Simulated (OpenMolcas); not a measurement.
# V³⁺ among point charges: CASSCF and CASPT2 levels and susceptibility

Aim: the splitting of the states of V³⁺ in the field of 4 point charges, its lowest levels with spin-orbit coupling and its magnetic susceptibility.

Program: OpenMolcas 26.06. Level of theory: state-averaged CASSCF and CASPT2, spin-orbit coupling by RASSI with atomic mean-field integrals. These are calculated values, not measurements, unless marked.

## 1. The atom as given

| Quantity | Value |
| --- | --- |
| Species | V³⁺ (vanadium, Z = 23, 20 electrons) |
| Basis | ANO-RCC-VDZP [5s4p2d1f], 34 functions |
| Scalar Hamiltonian | DKH2, point nucleus |
| Inactive shells | 1s 2s 2p 3s 3p |
| Active space | 2 electrons in 5 orbitals (3d) |
| Some configurations of this space | 3d2 |
| Orbitals | optimised for each spin and parity, averaged over all roots |

The outer shells:

3d2
```
3d [↑ ][↑ ][  ][  ][  ]
```

The ion sits among 4 point charges of -1.5 e arranged as a tetrahedron (Td), 2.04 Å from the ion.

Each step is its own input file, run in one work folder so that later steps find the files of earlier ones. Labels, J, g values, rates, χT and fits are worked out afterwards by a script from the matrices that RASSI stores.

## 2. Basis and integrals

Contents of a.inp:

```
&GATEWAY
Coord
1

V 0.0 0.0 0.0
Basis=ANO-RCC-VDZP
Group=NoSym
NoMove
AngMom=0.0 0.0 0.0
AMFI
XField
4 Angstrom 0
1.177795 1.177795 1.177795 -1.500000
1.177795 -1.177795 -1.177795 -1.500000
-1.177795 1.177795 -1.177795 -1.500000
-1.177795 -1.177795 1.177795 -1.500000
&SEWARD
```

Command:

```
> OMP_NUM_THREADS=1 MOLCAS_MEM=1689 MOLCAS_PROJECT=a pymolcas a.inp > a.log
```

What it wrote:

```text
Basis set label: V.ANO-RCC...5S4P2D1F.

      Electronic valence basis set:
      ------------------
      Associated Effective Charge  23.000000 au
      Associated Actual Charge     23.000000 au
      Nuclear Model: Point charge

      Shell  nPrim  nBasis  Cartesian Spherical Contaminant
         s      21       5        X
         p      15       4        X
         d      10       2                 X
         f       6       1                 X
                  Relativistic Douglas-Kroll-Hess integrals:
                    - DKH order of Hamiltonian: 2
                    - DKH order of Properties : 0
                  Atomic mean-field integrals
```

## 3. CASSCF: triplets, 10 roots

Contents of a.inp:

```
&RASSCF
FileOrb=start.orb
Symmetry=1
Spin=3
nActEl=2 0 0
Inactive=9
Ras2=5
CIRoot=10 10 1
SDav=10
CIMx=300
Iter=120 100
PrWF=0.3
OrbListing=Nothing
MaxOrb=0
>>> COPY $Project.JobIph JOB001
```

start.orb holds the contracted functions of the basis, ordered by shell, or the orbitals of the step before.

What it wrote:

```text
Wave function specifications:
      -----------------------------

      Number of closed shell electrons          18
      Number of electrons in active shells       2
      Max number of holes in RAS1 space          0
      Max nr of electrons in RAS3 space          0
      Number of inactive orbitals                9
      Number of active orbitals                  5
      Number of secondary orbitals              20
      Spin quantum number                      1.0
      State symmetry                             1
Orbital specifications:
      -----------------------

      Symmetry species                           1
                                                 a
      Frozen orbitals                            0
      Inactive orbitals                          9
      Active orbitals                            5
      RAS1 orbitals                              0
      RAS2 orbitals                              5
      RAS3 orbitals                              0
      Secondary orbitals                        20
      Deleted orbitals                           0
      Number of basis functions                 34
      Number of CSFs                            10
      Number of root(s) required                10
      Iter CI   SX   CI       RASSCF       Energy    max ROT     max BLB   max BLB  Level Ln srch  Step   QN
          iter iter root      energy       change     param      element    value   shift minimum  type update
 Nr of preliminary CI iterations:   1
        1   1    7    0  -950.85829719    0.00E+00  -2.19E-01*   7  20 1 -3.25E-01*  0.26   0.00    SX    NO
        2   1    7    0  -951.02355141   -1.65E-01* -1.23E-02    9  22 1  1.03E-01*  0.43   0.00    SX    NO
        3   1    5    0  -951.02799587   -4.44E-03*  7.82E-03    3  20 1  6.66E-03*  0.41   0.00    SX    NO
        4   1    5    0  -951.02816231   -1.66E-04* -6.61E-04    9  22 1  3.64E-03*  0.41   0.00    SX    NO
        5   1    5    0  -951.02817074   -8.44E-06*  4.68E-04    9  10 1  4.22E-04*  0.41   1.24    QN   YES
        6   1    4    0  -951.02817136   -6.21E-07* -2.69E-05    9  10 1  1.00E-04*  0.41   1.02    QN   YES
        7   1    4    0  -951.02817138   -1.32E-08* -1.51E-05    9  10 1  3.61E-05   0.41   1.56    QN   YES
        8   1    3    0  -951.02817138   -2.23E-09   6.02E-07    9  19 1  2.20E-06   0.41   1.01    QN   YES
      Convergence after  8 iterations
        9   1    3    0  -951.02817138   -6.03E-12   6.02E-07    9  19 1  5.29E-07   0.41   1.01    QN   YES
      Natural orbitals and occupation numbers for root  1
      sym 1:  -0.000000   0.000000   1.000000   0.000000   1.000000
      Natural orbitals and occupation numbers for root  2
      sym 1:   0.757895  -0.000000   0.757895   0.242105   0.242105
      Natural orbitals and occupation numbers for root  3
      sym 1:   0.653101   0.000000   0.653101   0.346899   0.346899
::    RASSCF root number  1 Total energy:   -951.05888508
::    RASSCF root number  2 Total energy:   -951.05187596
::    RASSCF root number  3 Total energy:   -951.05187596
::    RASSCF root number  4 Total energy:   -951.05187596
::    RASSCF root number  5 Total energy:   -951.04636042
::    RASSCF root number  6 Total energy:   -951.04636042
::    RASSCF root number  7 Total energy:   -951.04636042
::    RASSCF root number  8 Total energy:   -950.97603985
::    RASSCF root number  9 Total energy:   -950.97603985
::    RASSCF root number 10 Total energy:   -950.97603985
```

## 4. Reference wave functions, singlets, 15 roots

Contents of a.inp:

```
&RASSCF
FileOrb=start.orb
Symmetry=1
Spin=1
nActEl=2 0 0
Inactive=9
Ras2=5
CIRoot=15 15 1
SDav=15
CIMx=300
Iter=120 100
PrWF=0.3
OrbListing=Nothing
MaxOrb=0
>>> COPY $Project.JobIph JOB002
```

What it wrote:

```text
Wave function specifications:
      -----------------------------

      Number of closed shell electrons          18
      Number of electrons in active shells       2
      Max number of holes in RAS1 space          0
      Max nr of electrons in RAS3 space          0
      Number of inactive orbitals                9
      Number of active orbitals                  5
      Number of secondary orbitals              20
      Spin quantum number                      0.0
      State symmetry                             1
Orbital specifications:
      -----------------------

      Symmetry species                           1
                                                 a
      Frozen orbitals                            0
      Inactive orbitals                          9
      Active orbitals                            5
      RAS1 orbitals                              0
      RAS2 orbitals                              5
      RAS3 orbitals                              0
      Secondary orbitals                        20
      Deleted orbitals                           0
      Number of basis functions                 34
      Number of CSFs                            15
      Number of root(s) required                15
      Iter CI   SX   CI       RASSCF       Energy    max ROT     max BLB   max BLB  Level Ln srch  Step   QN
          iter iter root      energy       change     param      element    value   shift minimum  type update
 Nr of preliminary CI iterations:   1
        1   1    5    0  -950.95589625    0.00E+00  -1.47E-02   11  24 1 -6.76E-03*  0.41   0.00    SX    NO
        2   1    6    0  -950.95653148   -6.35E-04* -1.31E-03    7  20 1 -7.00E-03*  0.40   0.00    SX    NO
        3   1    5    0  -950.95656401   -3.25E-05*  6.91E-04    7  20 1 -7.68E-04*  0.40   0.00    SX    NO
        4   1    4    0  -950.95656612   -2.10E-06*  1.31E-04    7  20 1 -3.46E-04*  0.40   0.00    SX    NO
        5   1    4    0  -950.95656627   -1.50E-07*  5.95E-05    7  20 1 -6.68E-05   0.40   1.36    QN   YES
        6   1    3    0  -950.95656628   -1.24E-08* -2.02E-06    7  11 1 -3.70E-06   0.40   1.00    QN   YES
        7   1    2    0  -950.95656628   -3.69E-11  -5.17E-07    7  11 1 -1.47E-06   0.40   1.20    QN   YES
      Convergence after  7 iterations
        8   1    2    0  -950.95656628   -4.32E-12  -5.17E-07    7  11 1 -2.92E-07   0.40   1.20    QN   YES
      Natural orbitals and occupation numbers for root  1
      sym 1:   0.750689   0.283134   0.210042   0.005446   0.750689
      Natural orbitals and occupation numbers for root  2
      sym 1:   0.750689   0.049281   0.122373   0.326968   0.750689
      Natural orbitals and occupation numbers for root  3
      sym 1:   0.501015   0.494482   0.628354   0.324193   0.051956
::    RASSCF root number  1 Total energy:   -950.99266023
::    RASSCF root number  2 Total energy:   -950.99266023
::    RASSCF root number  3 Total energy:   -950.98721174
::    RASSCF root number  4 Total energy:   -950.98721174
::    RASSCF root number  5 Total energy:   -950.98721174
::    RASSCF root number  6 Total energy:   -950.95796559
::    RASSCF root number  7 Total energy:   -950.95609665
::    RASSCF root number  8 Total energy:   -950.95609665
::    RASSCF root number  9 Total energy:   -950.95609665
::    RASSCF root number 10 Total energy:   -950.95362084
::    RASSCF root number 11 Total energy:   -950.95362084
::    RASSCF root number 12 Total energy:   -950.95124797
::    RASSCF root number 13 Total energy:   -950.95124797
::    RASSCF root number 14 Total energy:   -950.95124797
::    RASSCF root number 15 Total energy:   -950.81429736
```

## 5. State interaction with spin-orbit coupling

Contents of a.inp:

```
&RASSI
NrOfJobIphs=2 10 15
1 2 3 4 5 6 7 8 9 10
1 2 3 4 5 6 7 8 9 10 11 12 13 14 15
IphNames
JOB001
JOB002
EJob
SpinOrbit
DIPRint=1.0
SOCoupling=1000.0
Subsets=2
Property=9
'ANGMOM' 1 'ANGMOM' 2 'ANGMOM' 3 'MLTPL  1' 1 'MLTPL  1' 2 'MLTPL  1' 3
'AMFI' 1 'AMFI' 2 'AMFI' 3
SOProperty=3
'ANGMOM' 1 'ANGMOM' 2 'ANGMOM' 3
```

What it wrote:

```text
SPIN-FREE ENERGIES:
  (Shifted by EMIN (a.u.) =       -951.0588850753)

 SF State       Relative EMIN(au)   Rel lowest level(eV)    D:o, cm**(-1)      L_eff

     1             0.0000000000        0.0000000000              0.0000         3.0
     2             0.0070091103        0.1907276088           1538.3219         3.0
     3             0.0070091103        0.1907276088           1538.3219         3.0
     4             0.0070091103        0.1907276088           1538.3219         3.0
     5             0.0125246519        0.3408131398           2748.8434         3.0
     6             0.0125246519        0.3408131398           2748.8434         3.0
     7             0.0125246519        0.3408131398           2748.8434         3.0
    11             0.0662248500        1.8020699719          14534.6745         2.1
    12             0.0662248500        1.8020699719          14534.6745         2.1
    13             0.0716733337        1.9503307669          15730.4785         2.0
    14             0.0716733337        1.9503307669          15730.4785         2.0
    15             0.0716733337        1.9503307669          15730.4785         2.0
    10             0.0828452262        2.2543334475          18182.4255         1.0
     8             0.0828452262        2.2543334475          18182.4255         1.0
     9             0.0828452262        2.2543334475          18182.4255         1.0
    16             0.1009194833        2.7461590400          22149.2664         4.0
    17             0.1027884277        2.7970156089          22559.4523         4.0
    18             0.1027884277        2.7970156089          22559.4523         4.0
    19             0.1027884277        2.7970156089          22559.4523         4.0
    20             0.1052642320        2.8643856739          23102.8285         3.9
    21             0.1052642320        2.8643856739          23102.8285         3.9
    22             0.1076371006        2.9289547189          23623.6130         4.0
    23             0.1076371006        2.9289547189          23623.6130         4.0
    24             0.1076371006        2.9289547189          23623.6130         4.0
    25             0.2445877109        6.6555706711          53680.7977         0.1
     Dipole printing threshold changed to   1.00000000E+00

++ Dipole transition strengths (spin-free states):
   -----------------------------------------------
     for osc. strength at least  1.00000000E+00

  ( Max oscillator strength is only    9.1256644344738964E-006 )
--
Eigenvalues of complex Hamiltonian:
   -----------------------------------
  (Shifted by EMIN (a.u.) =       -951.0588850753)

 SO State       Relative EMIN(au)   Rel lowest level(eV)    D:o, cm**(-1)     J-value

     1            -0.0002911119        0.0000000000              0.0000         2.3
     2            -0.0002911119        0.0000000000              0.0000         2.3
     3            -0.0002911119        0.0000000000              0.0000         2.3
     4             0.0065199818        0.1853393019           1494.8623         2.4
     5             0.0066907687        0.1899866490           1532.3457         2.2
     6             0.0066907687        0.1899866490           1532.3457         2.2
     7             0.0068429629        0.1941280661           1565.7484         2.5
     8             0.0068429629        0.1941280661           1565.7484         2.6
     9             0.0068429629        0.1941280661           1565.7484         2.5
    10             0.0071050819        0.2012606878           1623.2769         2.7
    11             0.0071050819        0.2012606878           1623.2769         2.5
    12             0.0071050819        0.2012606878           1623.2769         2.5
    13             0.0119627887        0.3334456233           2689.4203         2.4
    14             0.0119627887        0.3334456233           2689.4203         2.5
    15             0.0119627887        0.3334456233           2689.4203         2.4
    16             0.0123038730        0.3427269977           2764.2797         2.9
    17             0.0123038730        0.3427269977           2764.2797         2.6
    18             0.0133956966        0.3724370337           3003.9073         2.1
    19             0.0133956966        0.3724370337           3003.9073         3.4
    20             0.0133956966        0.3724370337           3003.9073         3.4
    21             0.0139793065        0.3883178665           3131.9948         3.2
    22             0.0661608752        1.8082506887          14584.5254         1.5
    23             0.0661608752        1.8082506887          14584.5254         1.7
    24             0.0715329151        1.9544313412          15763.5519         1.8
    25             0.0715329151        1.9544313412          15763.5519         1.6
    26             0.0715329151        1.9544313412          15763.5519         1.3
    27             0.0818339103        2.2347357006          18024.3590         0.0
    28             0.0823569728        2.2489689542          18139.1579         0.6
    29             0.0823569728        2.2489689542          18139.1579         0.6
    30             0.0823569728        2.2489689542          18139.1579         1.0
    31             0.0834350734        2.2783055672          18375.7737         1.0
    32             0.0834350734        2.2783055672          18375.7737         2.0
    33             0.0835053597        2.2802181537          18391.1997         1.0
    34             0.0835053597        2.2802181537          18391.1997         1.8
    35             0.0835053597        2.2802181537          18391.1997         1.8
    36             0.1009307370        2.7543868268          22215.6280         3.2
    37             0.1027987933        2.8052192290          22625.6189         3.7
    38             0.1027987933        2.8052192290          22625.6189         2.9
    39             0.1027987933        2.8052192290          22625.6189         2.8
    40             0.1052774801        2.8726677320          23169.6278         3.3
    41             0.1052774801        2.8726677320          23169.6278         3.0
Weights of the five most important spin-orbit-free states for each spin-orbit state.

 SO State  Total energy (au)           Spin-free states, spin, and weights
 -------------------------------------------------------------------------------------------------------
    1        -0.000291       1 1.0  0.9610    2 1.0  0.0167    3 1.0  0.0137    4 1.0  0.0082    5 1.0  0.0001
    2        -0.000291       1 1.0  0.9610    4 1.0  0.0191    3 1.0  0.0111    2 1.0  0.0084    7 1.0  0.0001
    3        -0.000291       1 1.0  0.9610    3 1.0  0.0138    2 1.0  0.0135    4 1.0  0.0113    6 1.0  0.0001
    4         0.006520       4 1.0  0.3333    2 1.0  0.3333    3 1.0  0.3333    1 1.0  0.0000    7 1.0  0.0000
    5         0.006691       4 1.0  0.5377    3 1.0  0.2148    2 1.0  0.1506    5 1.0  0.0468    6 1.0  0.0467
    6         0.006691       2 1.0  0.4515    3 1.0  0.3873    4 1.0  0.0643    7 1.0  0.0613    6 1.0  0.0176
    7         0.006843       4 1.0  0.4418    3 1.0  0.3516    2 1.0  0.1331    1 1.0  0.0385    6 1.0  0.0178
    8         0.006843       4 1.0  0.4454    2 1.0  0.3673    3 1.0  0.1138    1 1.0  0.0385    7 1.0  0.0172
    9         0.006843       3 1.0  0.4611    2 1.0  0.4261    4 1.0  0.0393    1 1.0  0.0385    5 1.0  0.0171
   10         0.007105       4 1.0  0.4968    2 1.0  0.2488    3 1.0  0.2314    7 1.0  0.0112    5 1.0  0.0085
   11         0.007105       4 1.0  0.4544    2 1.0  0.2872    3 1.0  0.2353    7 1.0  0.0113    6 1.0  0.0086
   12         0.007105       3 1.0  0.5102    2 1.0  0.4410    4 1.0  0.0258    5 1.0  0.0114    6 1.0  0.0111
```

These steps took 4.5 s in all on 1 thread of Arm Neoverse V2, shared host.

Spin-free states, with their symmetry labels:

```csv
state,degeneracy,E (cm-1),free-ion L (%)
3A2,1,0,F (100)
3T2,3,1538,F (100)
3T1,3,2749,F (100)
1E,2,14535,D (96)
1T2,3,15730,D (99)
3T1,3,18182,P (100)
1A1,1,22149,G (100)
1T1,3,22559,G (100)
1E,2,23103,G (96)
1T2,3,23624,G (99)
1A1,1,53681,S (100)
```

With spin-orbit coupling:

```tsv
E (cm-1)	Degeneracy	Label	2S+1
0.0	3	T2	3
1495	1	A2	3
1532	2	E	3
1566	3	T2	3
1623	3	T1	3
2689	3	T2	3
2764	2	E	3
3004	3	T1	3
3132	1	A1	3
14585	2	E	1
15764	3	T2	1
18024	1	A1	3
18139	3	T1	3
18376	2	E	3
18391	3	T2	3
22216	1	A1	1
22626	3	T1	1
23170	2	E	1
23690	3	T2	1
53752	1	A1	1
```

Powder χT (cm³ K/mol): 0.51 at 2 K, 0.51 at 5 K, 0.52 at 10 K, 0.53 at 20 K, 0.57 at 50 K, 0.63 at 100 K, 0.70 at 150 K, 0.76 at 200 K, 0.82 at 250 K, 0.89 at 300 K.

A ligand-field fit to the states below 45000 cm-1 gives 10Dq = -1583 cm-1, B = 1083 cm-1 and C = 4038 cm-1 (C/B = 3.73), with a deviation of 50 cm-1.

Orbitals of the lowest block (energies include the constant potential of the surroundings):

```csv
shell,space,energy (hartree),mean occupation,⟨r²⟩ (bohr²)
1s,inactive,-202.5937,2.000,0.00589
2s,inactive,-23.9098,2.000,0.111
2p,inactive,-19.8159,6.000,0.0916
3s,inactive,-2.9153,2.000,1.03
3p,inactive,-1.7044,6.000,1.17
3d,RAS2,,2.000,1.72
```

(Continued in part 2 of 2.)
